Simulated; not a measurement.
# GeHO (quartet): one geometry, many settings at angle O2–Ge1–H3 = 103.5°

What do other methods and options give for GeHO (quartet) at this geometry, and how long do they take?

Method: the settings change from run to run; program: unnamed code, Gaussian basis.

30 further runs of the same task are left out: 15 for a known fault of the program, 12 that didn't finish, 3 set aside as unsound or not needed.

**1. The system**

The geometry derives from a PBE0/def2-TZVP stationary point (not a proven minimum). One angle is set to the value named; bond lengths are kept. No spin-orbit coupling is included. The filled d shell of Ge may be among the frozen orbitals whatever the setting's name suggests; the logs give the count.

3 atoms, charge 0, spin multiplicity 4.

Atoms are counted from 1 here; the program's logs count them from 0.

Bond lengths: Ge1–O2 1.855 Å, Ge1–H3 1.563 Å. Angles: O2–Ge1–H3 103.5°.

**2. CASSCF(3,4)/cc-pVDZ**

Input file in.yaml:

```yaml
crystal:
  periodic: [false, false, false]
  atoms:
    - {symbol: Ge, position_ang: [0.000000, -0.069934, 0.319867]}
    - {symbol: O, position_ang: [0.000000, 0.231195, -1.510615]}
    - {symbol: H, position_ang: [0.000000, 1.370151, 0.926464]}
basis:
  gaussian: {orbitals: cc-pVDZ}
magnetization: {spin_polarized: false, initial_magnetization: 3}
correlation: {active_space: {window: {electrons: 3, orbitals: 4}, states: [{multiplicity: 4, weights: [1, 0.5]}], root: 0}}
scf: {lower_state_search: off}
```

Launch:

```sh
$ dft run in.yaml --threads 1 --pin off --events-out ev --progress --plain --max-ram 2393MiB
```

The program printed:

```text
Functional definition: HF
  name "HF"
  cite "Fock, Z. Phys. 61, 126 (1930) doi:10.1007/BF01340294"
  parent pbe
  exchange = exact_x
  correlation = 0
these checks for a lower state are left out or cut short: stability, starts, cluster_reference, orbital_swaps, neighbouring_geometries, increment
861 factors; integrals over basis functions are off by at most 1.9e-7 eV
mean field evaluation 1: about -58520.0839 eV, gradient 1.8e1 eV
mean field evaluation 2: about -58520.1096 eV, gradient 1.8e1 eV
mean field evaluation 4: about -58522.1864 eV, gradient 3.0e0 eV
mean field evaluation 8: about -58522.4067 eV, gradient 8.5e-1 eV
mean field evaluation 16: about -58522.4611 eV, gradient 2.8e-6 eV
mean field -58522.46108621 eV, -2150.6607769695 hartree, gradient 2.8e-6 eV, S^2 3.750000; 0 other end points of the search recorded, 0 dependent functions left out
reference -58522.46108621 eV, -2150.6607769695 hartree; 22, 19 occupied and 24, 27 virtual orbitals, 861 factors
state -58522.43827522 eV, -2150.6599386808 hartree
state -58518.93580682 eV, -2150.5312253413 hartree
Total energy: -58522.43827522 eV, -2150.6599386808 hartree
Checks for a lower state left out: stability, starts, cluster_reference, orbital_swaps, neighbouring_geometries, increment
```

Run time: 1.2 s. Hardware: 1 thread of Arm Neoverse V1, shared host.

From the report: 4 determinants; active occupations (of the averaged states) 1.00, 1.00, 0.67, 0.33.

**3. HF/def2-SVP**

Input file in.yaml:

```yaml
crystal:
  periodic: [false, false, false]
  atoms:
    - {symbol: Ge, position_ang: [0.000000, -0.069934, 0.319867]}
    - {symbol: O, position_ang: [0.000000, 0.231195, -1.510615]}
    - {symbol: H, position_ang: [0.000000, 1.370151, 0.926464]}
basis:
  gaussian: {orbitals: def2-SVP}
magnetization: {spin_polarized: false, initial_magnetization: 3}
hamiltonian: {xc: hf}
output: {orbitals: {seedname: orbitals}}
```

Launched as before.

The program printed:

```text
Functional definition: HF
  name "HF"
  cite "Fock, Z. Phys. 61, 126 (1930) doi:10.1007/BF01340294"
  parent pbe
  exchange = exact_x
  correlation = 0
495 factors; integrals over basis functions are off by at most 1.3e-3 eV
mean field evaluation 1: about -58511.8441 eV, gradient 1.9e1 eV
mean field evaluation 2: about -58511.8559 eV, gradient 1.9e1 eV
mean field evaluation 4: about -58514.0138 eV, gradient 3.0e0 eV
mean field evaluation 8: about -58514.2386 eV, gradient 8.5e-1 eV
mean field evaluation 16: about -58514.2946 eV, gradient 2.0e-5 eV
mean field evaluation 32: about -58514.2976 eV, gradient 1.0e-2 eV
mean field evaluation 64: about -58514.2964 eV, gradient 3.3e-3 eV
mean field evaluation 96: about -58514.2946 eV, gradient 1.4e-2 eV
mean field evaluation 128: about -58509.6063 eV, gradient 1.2e1 eV
mean field -58514.29777061 eV, -2150.3607806545 hartree, gradient 3.9e-6 eV, S^2 3.750000; 2 other end points of the search recorded, 0 dependent functions left out
reference -58514.29777061 eV, -2150.3607806545 hartree; 22, 19 occupied and 29, 32 virtual orbitals, 495 factors
Total energy: -58514.29777061 eV, -2150.3607806545 hartree
```

Run time: 1.7 s. Hardware: 1 thread of Arm Neoverse V1, shared host.

**4. MP2 on UHF/cc-pVDZ**

Input file in.yaml:

```yaml
crystal:
  periodic: [false, false, false]
  atoms:
    - {symbol: Ge, position_ang: [0.000000, -0.069934, 0.319867]}
    - {symbol: O, position_ang: [0.000000, 0.231195, -1.510615]}
    - {symbol: H, position_ang: [0.000000, 1.370151, 0.926464]}
basis:
  gaussian: {orbitals: cc-pVDZ, fitting: {mean_field: def2-universal-jkfit}}
magnetization: {spin_polarized: true, initial_magnetization: 3}
correlation: {method: mp2, electrons: outside_noble_gas}
accuracy: high
output: {forces: true}
```

Launched as before.

The program printed:

```text
Functional definition: HF
  name "HF"
  cite "Fock, Z. Phys. 61, 126 (1930) doi:10.1007/BF01340294"
  parent pbe
  exchange = exact_x
  correlation = 0
361 factors; integrals over basis functions are off by at most 4.0e-1 eV
mean field evaluation 1: about -58521.2370 eV, gradient 1.1e1 eV
mean field evaluation 2: about -58522.2430 eV, gradient 5.2e0 eV
mean field evaluation 4: about -58522.5641 eV, gradient 1.1e0 eV
mean field evaluation 8: about -58522.6458 eV, gradient 1.6e-1 eV
mean field evaluation 16: about -58522.6492 eV, gradient 1.4e-1 eV
mean field evaluation 32: about -58522.6479 eV, gradient 3.6e-4 eV
mean field evaluation 64: about -58522.6579 eV, gradient 6.4e-2 eV
mean field evaluation 96: about -58522.6479 eV, gradient 7.7e-3 eV
mean field -58522.66832295 eV, -2150.6683927792 hartree, gradient 9.6e-9 eV, S^2 3.770796; 10 other end points of the search recorded, 0 dependent functions left out
15 core orbitals not correlated: weight in the atoms' cores, before any rotation towards them, 0.993 or more for the frozen orbitals, at most 0.006 for the correlated occupied ones
reference -58522.66832295 eV, -2150.6683927792 hartree; 7, 4 occupied and 24, 27 virtual orbitals, 361 factors
second order -5.42593600 eV of doubles, -0.00000000 eV of singles
the calculation of the forces begins
Total energy: -58528.09425895 eV, -2150.8677922493 hartree
Atom 0 at     0.000000    -0.069934     0.319867 Å, force     0.000000     0.598432     0.128295 eV/Å
Atom 1 at     0.000000     0.231195    -1.510615 Å, force    -0.000000    -0.314061    -0.515508 eV/Å
Atom 2 at     0.000000     1.370151     0.926464 Å, force    -0.000000    -0.284370     0.387213 eV/Å
Dipole moment:     0.000000    -0.092814     0.362844 e Å
```

Wall time 4.1 s (1 thread of Arm Neoverse V1, shared host).

From the report: ⟨S²⟩ of the determinant 3.771 (pure quartet: 3.75).

**5. BCCD on ROHF/cc-pVDZ**

Input file in.yaml:

```yaml
crystal:
  periodic: [false, false, false]
  atoms:
    - {symbol: Ge, position_ang: [0.000000, -0.069934, 0.319867]}
    - {symbol: O, position_ang: [0.000000, 0.231195, -1.510615]}
    - {symbol: H, position_ang: [0.000000, 1.370151, 0.926464]}
basis:
  gaussian: {orbitals: cc-pVDZ}
magnetization: {spin_polarized: false, initial_magnetization: 3}
correlation: {method: bccd, electrons: outside_noble_gas}
```

The command is unchanged.

The program printed:

```text
Functional definition: HF
  name "HF"
  cite "Fock, Z. Phys. 61, 126 (1930) doi:10.1007/BF01340294"
  parent pbe
  exchange = exact_x
  correlation = 0
500 factors; integrals over basis functions are off by at most 1.2e-3 eV
mean field evaluation 1: about -58520.0924 eV, gradient 1.8e1 eV
mean field evaluation 2: about -58520.1076 eV, gradient 1.8e1 eV
mean field evaluation 4: about -58522.1859 eV, gradient 3.0e0 eV
mean field evaluation 8: about -58522.4064 eV, gradient 8.5e-1 eV
mean field evaluation 16: about -58522.4609 eV, gradient 2.7e-6 eV
mean field evaluation 32: about -58522.4652 eV, gradient 6.7e-3 eV
mean field evaluation 64: about -58522.4609 eV, gradient 6.6e-6 eV
mean field evaluation 96: about -58522.4652 eV, gradient 2.7e-3 eV
mean field evaluation 128: about -58522.4405 eV, gradient 7.7e-1 eV
mean field evaluation 160: about -58522.4609 eV, gradient 5.0e-4 eV
mean field evaluation 192: about -58518.5131 eV, gradient 4.1e0 eV
mean field evaluation 224: about -58522.4514 eV, gradient 7.9e-1 eV
mean field evaluation 256: about -58519.8096 eV, gradient 3.2e-1 eV
mean field evaluation 288: about -58519.0259 eV, gradient 5.0e-2 eV
mean field evaluation 320: about -58518.7425 eV, gradient 1.1e-1 eV
mean field evaluation 352: about -58516.4304 eV, gradient 1.7e1 eV
mean field evaluation 384: about -58518.3093 eV, gradient 4.7e0 eV
mean field evaluation 416: about -58518.9347 eV, gradient 4.2e0 eV
mean field -58522.46517074 eV, -2150.6609270731 hartree, gradient 1.1e-9 eV, S^2 3.750000; 11 other end points of the search recorded, 0 dependent functions left out
mean field evaluation 448: about -58522.5989 eV, gradient 7.4e-1 eV
mean field evaluation 480: about -58522.6703 eV, gradient 2.3e-4 eV
mean field evaluation 512: about -58521.4455 eV, gradient 8.2e0 eV
determinant -58522.46517074 eV, -2150.6609270731 hartree, with singles and doubles -58528.80985875 eV, -2150.8940900568 hartree
determinant -58522.46088573 eV, -2150.6607696020 hartree, with singles and doubles -58528.76637523 eV, -2150.8924920668 hartree
determinant -58519.80993012 eV, -2150.5633487799 hartree, with singles and doubles -58525.80727374 eV, -2150.7837470929 hartree
determinant -58519.02591895 eV, -2150.5345369011 hartree, with singles and doubles -58525.60232642 eV, -2150.7762154178 hartree
determinant -58522.46517074 eV, -2150.6609270731 hartree, with singles and doubles -58528.81560774 eV, -2150.8943013285 hartree
determinant -58522.46088573 eV, -2150.6607696020 hartree, with singles and doubles -58528.76944345 eV, -2150.8926048218 hartree
15 core orbitals not correlated: weight in the atoms' cores, before any rotation towards them, 0.994 or more for the frozen orbitals, at most 0.005 for the correlated occupied ones
reference -58522.46517074 eV, -2150.6609270731 hartree; 7, 4 occupied and 24, 27 virtual orbitals, 500 factors
second order -5.50343877 eV of doubles, -0.11316412 eV of singles
cycle   1  -6.33606562 eV  change    1.4e-2 eV  update   1.7e-2
cycle   2  -6.33683681 eV  change   -7.7e-4 eV  update   5.2e-3
cycle   3  -6.33605321 eV  change    7.8e-4 eV  update   2.7e-3
cycle   4  -6.33417111 eV  change    1.9e-3 eV  update   1.4e-3
cycle   5  -6.33453599 eV  change   -3.6e-4 eV  update   7.7e-4
cycle   6  -6.33451361 eV  change    2.2e-5 eV  update   4.4e-4
cycle   7  -6.33437003 eV  change    1.4e-4 eV  update   2.3e-4
cycle   8  -6.33430590 eV  change    6.4e-5 eV  update   1.2e-4
cycle   9  -6.33428661 eV  change    1.9e-5 eV  update   5.1e-5
cycle  10  -6.33427711 eV  change    9.5e-6 eV  update   2.2e-5
cycle  11  -6.33428042 eV  change   -3.3e-6 eV  update   1.1e-5
Total energy: -58528.79945116 eV, -2150.8937075850 hartree
```

It took 8 s on 1 thread of Arm Neoverse V1, shared host.

From the report: correlation -6.3343 eV; largest double amplitude 0.04.

**6. HF/def2-SVP**

in.yaml: that of step 5 with these lines changed.

```diff
@@ -7,4 +7,6 @@
 basis:
-  gaussian: {orbitals: cc-pVDZ}
+  gaussian: {orbitals: def2-SVP}
 magnetization: {spin_polarized: false, initial_magnetization: 3}
-correlation: {method: bccd, electrons: outside_noble_gas}
+hamiltonian: {xc: hf}
+scf: {lower_state_search: full}
+output: {orbitals: {seedname: orbitals}}
```

Same command.

The program printed:

```text
Functional definition: HF
  name "HF"
  cite "Fock, Z. Phys. 61, 126 (1930) doi:10.1007/BF01340294"
  parent pbe
  exchange = exact_x
  correlation = 0
495 factors; integrals over basis functions are off by at most 1.3e-3 eV
mean field evaluation 1: about -58511.8441 eV, gradient 1.9e1 eV
mean field evaluation 2: about -58511.8559 eV, gradient 1.9e1 eV
mean field evaluation 4: about -58514.0138 eV, gradient 3.0e0 eV
mean field evaluation 8: about -58514.2386 eV, gradient 8.5e-1 eV
mean field evaluation 16: about -58514.2946 eV, gradient 2.0e-5 eV
mean field evaluation 32: about -58514.2976 eV, gradient 1.0e-2 eV
mean field evaluation 64: about -58514.2964 eV, gradient 3.3e-3 eV
mean field evaluation 96: about -58514.2946 eV, gradient 1.4e-2 eV
mean field evaluation 128: about -58509.6063 eV, gradient 1.2e1 eV
mean field evaluation 160: about -58476.7869 eV, gradient 7.0e1 eV
mean field evaluation 192: about -58510.1693 eV, gradient 5.3e0 eV
mean field evaluation 224: about -58483.4518 eV, gradient 7.4e1 eV
mean field -58514.29777061 eV, -2150.3607806545 hartree, gradient 3.9e-6 eV, S^2 3.750000; 7 other end points of the search recorded, 0 dependent functions left out
reference -58514.29777061 eV, -2150.3607806545 hartree; 22, 19 occupied and 29, 32 virtual orbitals, 495 factors
Total energy: -58514.29777061 eV, -2150.3607806545 hartree
```

Wall time 2.3 s (1 thread of Arm Neoverse V1, shared host).

**7. BCCD(T)/STO-3G**

in.yaml: that of step 6 with these lines changed.

```diff
@@ -7,6 +7,6 @@
 basis:
-  gaussian: {orbitals: def2-SVP}
+  gaussian: {orbitals: STO-3G}
 magnetization: {spin_polarized: false, initial_magnetization: 3}
-hamiltonian: {xc: hf}
-scf: {lower_state_search: full}
-output: {orbitals: {seedname: orbitals}}
+hamiltonian: {xc: {name: r2SCAN}}
+correlation: {method: bccd_t, electrons: outside_noble_gas}
+accuracy: high
```

Same command.

The program printed:

```text
Functional definition: r2SCAN
  name "r2SCAN"
  cite "Furness, Kaplan, Ning, Perdew & Sun, J. Phys. Chem. Lett. 11, 8208 (2020) doi:10.1021/acs.jpclett.0c02405"
  cite "Furness, Kaplan, Ning, Perdew & Sun, J. Phys. Chem. Lett. 11, 9248 (2020) doi:10.1021/acs.jpclett.0c03077"
  parent r2scan
  parameter k0 = 0.174
  parameter k1 = 0.065
  parameter a1 = 4.9479
  exchange = r2scan_x(k0 = k0, k1 = k1, a1 = a1)
  correlation = r2scan_c
324 factors; integrals over basis functions are off by at most 7.2e-9 eV
mean field evaluation 1: about -57759.9498 eV, gradient 1.7e2 eV
mean field evaluation 2: about -57759.9228 eV, gradient 1.7e2 eV
mean field evaluation 4: about -57835.7928 eV, gradient 4.8e1 eV
mean field evaluation 8: about -57830.2445 eV, gradient 8.7e1 eV
mean field evaluation 16: about -57897.5640 eV, gradient 3.5e-4 eV
mean field evaluation 32: about -57897.5531 eV, gradient 1.3e0 eV
mean field evaluation 64: about -57897.3202 eV, gradient 2.2e0 eV
mean field evaluation 96: about -57897.5611 eV, gradient 7.7e-2 eV
mean field evaluation 128: about -57893.6788 eV, gradient 1.1e1 eV
mean field evaluation 160: about -57897.4108 eV, gradient 9.9e-4 eV
mean field -57897.56401556 eV, -2127.6962331932 hartree, gradient 2.4e-8 eV, S^2 3.750000; 11 other end points of the search recorded, 0 dependent functions left out
mean field evaluation 192: about -57852.8681 eV, gradient 7.4e-3 eV
mean field evaluation 224: about -57852.8575 eV, gradient 5.0e-1 eV
15 core orbitals not correlated, not the lowest: weight in the atoms' cores, before any rotation towards them, 0.855 or more for the frozen orbitals, at most 0.015 for the correlated occupied ones
reference -57850.29658202 eV, -2125.9591870497 hartree; 7, 4 occupied and 2, 5 virtual orbitals, 324 factors
second order -1.37510003 eV of doubles, -0.23931731 eV of singles
cycle   1  -1.69852974 eV  change   -3.9e-1 eV  update   6.9e-2
cycle   2  -1.97646383 eV  change   -2.8e-1 eV  update   3.5e-2
cycle   3  -2.02979579 eV  change   -5.3e-2 eV  update   1.6e-2
cycle   4  -2.05332971 eV  change   -2.4e-2 eV  update   1.2e-2
cycle   5  -2.07256110 eV  change   -1.9e-2 eV  update   9.2e-3
cycle   6  -2.07112940 eV  change    1.4e-3 eV  update   6.4e-3
cycle   7  -2.08265343 eV  change   -1.2e-2 eV  update   4.8e-3
cycle   8  -2.08509710 eV  change   -2.4e-3 eV  update   3.4e-3
cycle   9  -2.08717765 eV  change   -2.1e-3 eV  update   1.8e-3
cycle  10  -2.08823553 eV  change   -1.1e-3 eV  update   8.1e-4
cycle  11  -2.08932005 eV  change   -1.1e-3 eV  update   4.5e-4
cycle  12  -2.08928393 eV  change    3.6e-5 eV  update   2.0e-4
cycle  13  -2.08926304 eV  change    2.1e-5 eV  update   9.1e-5
cycle  14  -2.08929142 eV  change   -2.8e-5 eV  update   5.0e-5
cycle  15  -2.08935468 eV  change   -6.3e-5 eV  update   3.0e-5
cycle  16  -2.08937047 eV  change   -1.6e-5 eV  update   1.6e-5
cycle  17  -2.08938406 eV  change   -1.4e-5 eV  update   7.0e-6
cycle  18  -2.08939040 eV  change   -6.3e-6 eV  update   4.2e-6
cycle  19  -2.08938966 eV  change    7.4e-7 eV  update   1.7e-6
cycle  20  -2.08938834 eV  change    1.3e-6 eV  update   1.1e-6
cycle  21  -2.08938850 eV  change   -1.6e-7 eV  update   5.2e-7
cycle  22  -2.08938913 eV  change   -6.3e-7 eV  update   3.0e-7
cycle  23  -2.08938918 eV  change   -4.5e-8 eV  update   1.6e-7
cycle  24  -2.08938902 eV  change    1.6e-7 eV  update   7.7e-8
cycle  25  -2.08938907 eV  change   -4.6e-8 eV  update   5.0e-8
cycle  26  -2.08938914 eV  change   -7.4e-8 eV  update   3.6e-8
cycle  27  -2.08938892 eV  change    2.2e-7 eV  update   5.7e-8
cycle  28  -2.08938885 eV  change    6.4e-8 eV  update   3.5e-8
cycle  29  -2.08938885 eV  change   9.4e-10 eV  update   1.4e-8
cycle  30  -2.08938886 eV  change   -8.9e-9 eV  update   8.2e-9
cycle  31  -2.08938887 eV  change   -5.9e-9 eV  update   4.5e-9
cycle  32  -2.08938887 eV  change   -1.5e-9 eV  update   2.4e-9
cycle  33  -2.08938887 eV  change    1.2e-9 eV  update   1.6e-9
cycle  34  -2.08938887 eV  change    1.4e-9 eV  update  9.5e-10
cycle  35  -2.08938887 eV  change   8.5e-10 eV  update  5.9e-10
cycle  36  -2.08938887 eV  change   5.7e-10 eV  update  3.1e-10
perturbative correction -0.05712634 eV, -0.0020993544 hartree
WARN: these amplitudes may be one of several solutions (largest doubles amplitude 0.09, level shift 4.29 eV)
Total energy: -57852.44309723 eV, -2126.0380700288 hartree
```

Wall time 25 s (1 thread of Arm Neoverse V1, shared host).

From the report: correlation -2.1465 eV; largest double amplitude 0.09. The report flags that the cluster equations may have other roots.

[end of part 1 of 2]
